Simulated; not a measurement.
# ZrCd: where the electrons are, part 2 of 2

Aim: see in ZrCd how the density differs from that of free atoms, which states sit where, how expansion changes the bonding charge, how the density follows a moved atom, how the functional moves the density and where an added electron goes. The geometry is as listed and is not relaxed.

DFT PBEsol, scalar-relativistic, plane waves, PAW.

### 8 Adding 0.25 electron a cell

A uniform background keeps the cell neutral, and the atoms stay fixed.

File input.yaml:

```yaml
crystal:
  lattice:
    - [3.10284638, 0.0, 0.0]
    - [0.0, 3.10284638, 0.0]
    - [0.0, 0.0, 9.07331635]
  atoms:
    - { symbol: Zr, position: [0.0, 0.5, 0.87354415] }
    - { symbol: Zr, position: [0.5, 0.0, 0.12645585] }
    - { symbol: Cd, position: [0.0, 0.5, 0.38116583] }
    - { symbol: Cd, position: [0.5, 0.0, 0.61883417] }
total_charge: -0.25
basis:
  ecutwfc: 420
  fft_grid_basis: typed
kpoints:
  mp_grid: { grid: [12, 12, 4] }
hamiltonian:
  xc: pbesol
scf:
  occupations: { method: gaussian, width: 0.05 }
output:
  forces: true
  stress: true
  eigenvalues: true
  bader: true
  write_density: true
  volumetric_format: npy
```

Run with:

```bash
dft run input.yaml --threads 2 --pin off --max-ram 5120MiB --backend cpu --events-out ev --progress --plain --runs-dir out
```

What it wrote:

```text
Warning: RAYON_NUM_THREADS=2 ignored (pool sized by the plan → 2); use --threads N
Engine: dft, aarch64-unknown-linux-gnu
Pseudopotentials: kind: paw
Pseudopotential: Zr, paw, valence charge 12, recommended cutoff 420 eV (normal), Zr.paw
Pseudopotential: Cd, paw, valence charge 20, recommended cutoff 420 eV (normal), Cd.paw
Functional definition: PBEsol
  exchange = pbesol_x
  correlation = pbesol_c
Crystal: 4 atoms, lattice volume = 87.355 Å³
Basis set: ecut = 420 eV, 1719 PW (Γ), exchange–correlation on 48×48×128 points (8 copies of the dense FFT grid, shifted against one another)
Bands: 39, of which v1, the nominal top of the filled ones, is band 32 counted from 1 (31 counted from 0)
Symmetry: 16 space group operations
Space group: P4/nmm (ITA 129), of the structure as read, at distance tolerance 4.4e-5 Å
k-points: 84 of 576
Non-local potential: Zr, projectors of the file, l = 0: 3, l = 1: 2, l = 2: 2, l = 3: 2
Non-local potential: Cd, projectors of the file, l = 0: 3, l = 1: 2, l = 2: 2, l = 3: 1
PAW form: soft (Blöchl's): semilocal exchange-correlation on the pseudo side does not see the compensation charge
PAW frozen core: Zr, regenerated for the run's functional, and the local potential with it (the file was generated under x = pbe(κ = 0.804, μ = 0.2195149727645171), c = pbe(β = 0.06672455060314922))
PAW frozen core: Cd, regenerated for the run's functional, and the local potential with it (the file was generated under x = pbe(κ = 0.804, μ = 0.2195149727645171), c = pbe(β = 0.06672455060314922))
PAW one-centre angular grid: Zr, 590 points (default); XC on 64 Gauss nodes
PAW one-centre angular grid: Cd, 590 points (default); XC on 64 Gauss nodes
Initial density: superposition of atomic densities (neutral atoms scaled as one to the charged cell's electrons: chi_scale 0, normalization atom), corrected by the library's trained network
Initial wavefunctions: pseudopotential atomic-orbital guess
Functional: x = pbesol(κ = 0.804, μ = 0.12345679012345678), c = pbesol(β = 0.046)
SCF iter   1: F=—  HF=-24622.638742 eV  |F-HF|=—  |Δ(HF+E_count)|=         —  Δρ=2.92e-2  dr2=1.92e0  ethr=1.77e-3  ⟨swp⟩=5.7  Hψ=10681  notcnv=0
preconditioner: auto → Kerker (q_TF=auto, 2.592 Å⁻¹)  [metal: Δε(μ)=0.009 eV  Ē_g=7.845 eV  σ=0.050 eV  W_gap=0.10  n_scr=26 (ndim 8)  ℏωp=22.6 eV  f_vac=0.000  D(μ)=3.97/eV (n_scr^D=32)]
SCF iter   2: F=—  HF=-24622.396114 eV  |F-HF|=—  |Δ(HF+E_count)|=   2.43e-1  Δρ=9.69e-3  dr2=5.99e-1  ethr=1.77e-3  ⟨swp⟩=2.2  Hψ=5406  notcnv=0  defer=95
SCF iter   3: F=—  HF=-24622.336498 eV  |F-HF|=—  |Δ(HF+E_count)|=   5.96e-2  Δρ=3.16e-3  dr2=7.26e-2  ethr=9.33e-4  ⟨swp⟩=2.0  Hψ=3445  notcnv=0  defer=132
SCF iter   4: F=—  HF=-24622.329010 eV  |F-HF|=—  |Δ(HF+E_count)|=   7.49e-3  Δρ=8.96e-4  dr2=3.37e-3  ethr=1.13e-4  ⟨swp⟩=1.2  Hψ=3975  notcnv=0  defer=136
SCF iter   5: F=—  HF=-24622.328574 eV  |F-HF|=—  |Δ(HF+E_count)|=   4.36e-4  Δρ=2.54e-4  dr2=4.51e-5  ethr=5.24e-6  ⟨swp⟩=2.0  Hψ=3500  notcnv=0  defer=136
SCF iter   6: F=—  HF=-24622.328558 eV  |F-HF|=—  |Δ(HF+E_count)|=   1.60e-5  Δρ=6.79e-5  dr2=1.01e-5  ethr=7.02e-8  ⟨swp⟩=2.4  Hψ=5136  notcnv=0  defer=136
SCF iter   7: F=—  HF=-24622.328556 eV  |F-HF|=—  |Δ(HF+E_count)|=   1.59e-6  Δρ=1.29e-5  dr2=2.34e-7  ethr=1.58e-8  ⟨swp⟩=2.0  Hψ=3523  notcnv=0  defer=136
SCF iter   8: F=-24622.328556 eV  HF=-24622.328556 eV  |F-HF|=2.31e-9  |Δ(HF+E_count)|=   2.62e-8  Δρ=2.97e-6  dr2=7.49e-9  ethr=1.56e-10  ⟨swp⟩=8.9  Hψ=12253  notcnv=0
SCF 1 converged in 8 iterations: F = -24622.328556 eV  dr2 = 7.49e-9
SCF converged after 8 iterations
Free energy (F): -24622.328556 eV
Harris-Foulkes:  -24622.328556 eV  (|F-HF|=2.31e-9)
Internal energy: -24622.326103 eV  (E = F + TS)
E sigma→0 (E₀):  -24622.327329 eV
Entropy (-TS):   -0.002453 eV (-0.613 meV/atom)
Fermi energy:    14.504448 eV
--- Per-component energies (eV) ---
  E_band       = -962.336948
  E_kinetic    = 1678.334516
  E_local      = -8423.477977  (includes V_loc(G=0)·N_el)
  E_nonlocal   = 234.556595
  E_hartree    = 3806.340414
  E_xc         = -675.286955
  E_vxc        = -827.360449  (∫ρ·V_xc dr)
  E_paw        = -13824.697980  (= ΣΔE_a)
  E_vpaw       = -1237.064669  (= ΣTr[D̂ρ^β])
  E_aug_tail   = 0.000070  (compensation charges beyond the density's cutoff)
  E_ewald      = -7419.110147
  E_core_change = 1.015360  (= ΣΔE_core)
  E_smearing   = -0.002453  (= −TS)
  E_closure    = 0.000000  (closes the sum)
  E_deformation_potential = -5.257295  (in the stress; not in F)
  Σ components = -24622.328556   (vs F -24622.328556, Δ=0.00e0)
--- Forces (eV/Å), atoms counted from 1 ---
  atom   1  Zr     0.00000000     0.00000000     0.05006404
  atom   2  Zr     0.00000000     0.00000000    -0.05006404
  atom   3  Cd     0.00000000     0.00000000    -0.07938976
  atom   4  Cd     0.00000000     0.00000000     0.07938976
  max |Σ_I F_I| component: 1.39e-17 eV/Å
--- Stress (GPa, compression-positive) ---
       -4.771232       0.000000       0.000000
        0.000000      -4.771232       0.000000
        0.000000       0.000000      -4.917717
  P = ⅓ Tr σ = -4.8201 GPa (-48.201 kbar)
--- Band table (eV; the first three rows and the last of 84) ---
  k-point 0: bands = ["-88.2479", "-88.2455", "-49.3218", "-49.3148", "-49.3148", "-49.3054", "-49.3054", "-49.3005", "-34.1548", "-34.0518", "-12.4654", "-11.9535", "-11.8994", "-11.8994", "-11.7292", "-11.7292", "4.9408", "5.1074", "5.3211", "5.6879", "5.6887", "5.6887", "6.0627", "6.2182", "6.2182", "6.2751", "6.4101", "9.2304", "10.1324", "12.4333", "12.7755", "14.1718", "15.1525", "16.3480", "16.4011", "16.4011", "18.5429", "18.5429", "18.6987"]
  k-point 1: bands = ["-88.2479", "-88.2455", "-49.3218", "-49.3148", "-49.3148", "-49.3054", "-49.3054", "-49.3005", "-34.1548", "-34.0518", "-12.4653", "-11.9536", "-11.8994", "-11.8994", "-11.7292", "-11.7292", "4.9409", "5.1089", "5.3209", "5.6863", "5.6889", "5.6889", "6.0627", "6.2178", "6.2178", "6.2751", "6.4672", "8.7602", "10.7746", "12.4214", "12.7763", "14.1708", "14.7125", "16.3506", "16.4248", "16.4248", "18.4596", "18.4596", "18.6989"]
  k-point 2: bands = ["-88.2480", "-88.2455", "-49.3218", "-49.3148", "-49.3148", "-49.3054", "-49.3054", "-49.3005", "-34.1548", "-34.0518", "-12.4652", "-11.9537", "-11.8994", "-11.8994", "-11.7292", "-11.7292", "4.9411", "5.1103", "5.3207", "5.6848", "5.6891", "5.6891", "6.0627", "6.2175", "6.2175", "6.2751", "6.5322", "8.4596", "11.3139", "12.3934", "12.7771", "14.1698", "14.2432", "16.3533", "16.4497", "16.4497", "18.3791", "18.3791", "18.6990"]
  k-point 83: bands = ["-88.2446", "-88.2446", "-49.3360", "-49.3360", "-49.3230", "-49.3230", "-49.3079", "-49.3079", "-33.9657", "-33.9657", "-12.5562", "-12.5562", "-12.2723", "-12.2723", "-12.0479", "-12.0479", "5.0920", "5.0920", "5.0937", "5.0937", "5.9536", "5.9536", "6.1214", "6.1214", "6.4989", "6.4989", "11.8614", "11.8614", "13.1071", "13.1071", "13.7570", "13.7570", "16.2181", "16.2181", "17.3999", "17.3999", "18.0598", "18.0598", "18.2316"]
--- Bader charges: 4 sites ---
  site symbol  charge [e]  shift [e]
     0     Zr      0.3100     0.0000
     1     Zr      0.3100     0.0000
     2     Cd     -0.4350     0.0000
     3     Cd     -0.4350     0.0000
  estimated error of the sums over rays = 4.2e-4 e
```

It took 15 s on 2 threads of Arm Neoverse V1, shared host; peak memory 0.5 GiB.

Change of density for each electron added.

Density after less before, for each carrier, in a lattice plane of the grid's cell (edges 3.10 and 9.07 Å, at 0.000 of the third edge), which holds Zr and Cd.

Values in 10⁻³ per Å³, 12 rows by 6 columns:
```
13.05 11.03  9.51  9.53  9.51 11.03
13.15  9.93  7.41  7.32  7.41  9.93
12.83 12.30 10.96  9.88 10.96 12.30
11.40 10.80  4.51 12.37  4.51 10.80
10.86 10.27  6.73 20.10  6.73 10.27
12.64 13.20 11.96  9.47 11.96 13.20
10.86 11.43 11.25 10.67 11.25 11.43
11.40 11.67 11.08 10.35 11.08 11.67
12.83 13.03 13.18 12.93 13.18 13.03
13.15 16.45 22.32 17.56 22.32 16.45
13.05 15.32 20.29 25.51 20.29 15.32
11.10 10.82 11.19 12.57 11.19 10.82
```
Columns run along the first of these edges and rows up along the second, over one cell in 6 and 12 even steps from the bottom left corner. Atoms in the plane (fractional): Zr at (0.50, 0.13), Cd at (0.50, 0.62).

> Describe the change of density.

In space (atomic cells sized by Bader volumes, not orbital character) the change of density that the added electron brings, screening included, divides as Zr about 50 % and Cd about 50 %; this need not match the band edge's orbital character.
Outside the cores it is densest at the edge of the Zr core regions.
There is almost no counter-flow of charge.

### 9 Results

The summary covers parts 1 to 2.

| quantity | value |
| --- | --- |
| gap on the mesh | none (metal) |
| pressure | -3.2 GPa |
| Bader charges | Zr +0.37, Cd -0.37 e |
| the states at the Fermi level | Zr 4d (90 %) |
| at 112 % volume | -10.2 GPa, gap none (metal), Bader Zr +0.36, Cd -0.36 e |
| stiffness against the shift of Zr2 | 3.7 eV/Å² |
| with LDA | gap none (metal), -6.2 GPa, 14 s against 16 s |

In words: Cd–Cd (3.08 Å): Δρ is +0.01 e/Å³ at the midpoint. Zr–Zr (3.10 Å): Δρ is +0.01 e/Å³ at the midpoint. Cd–Cd goes from 3.08 to 3.19 Å with the volume, and the deformation density at its midpoint stays at +0.01 e/Å³. LDA has more density at the edge of the Cd core regions (up to 0.006 e/Å³) and less 2.2 Å from a Zr nucleus (by 0.003 e/Å³). In space (atomic cells sized by Bader volumes, not orbital character) the change of density that the added electron brings, screening included, divides as Zr about 50 % and Cd about 50 %; this need not match the band edge's orbital character.
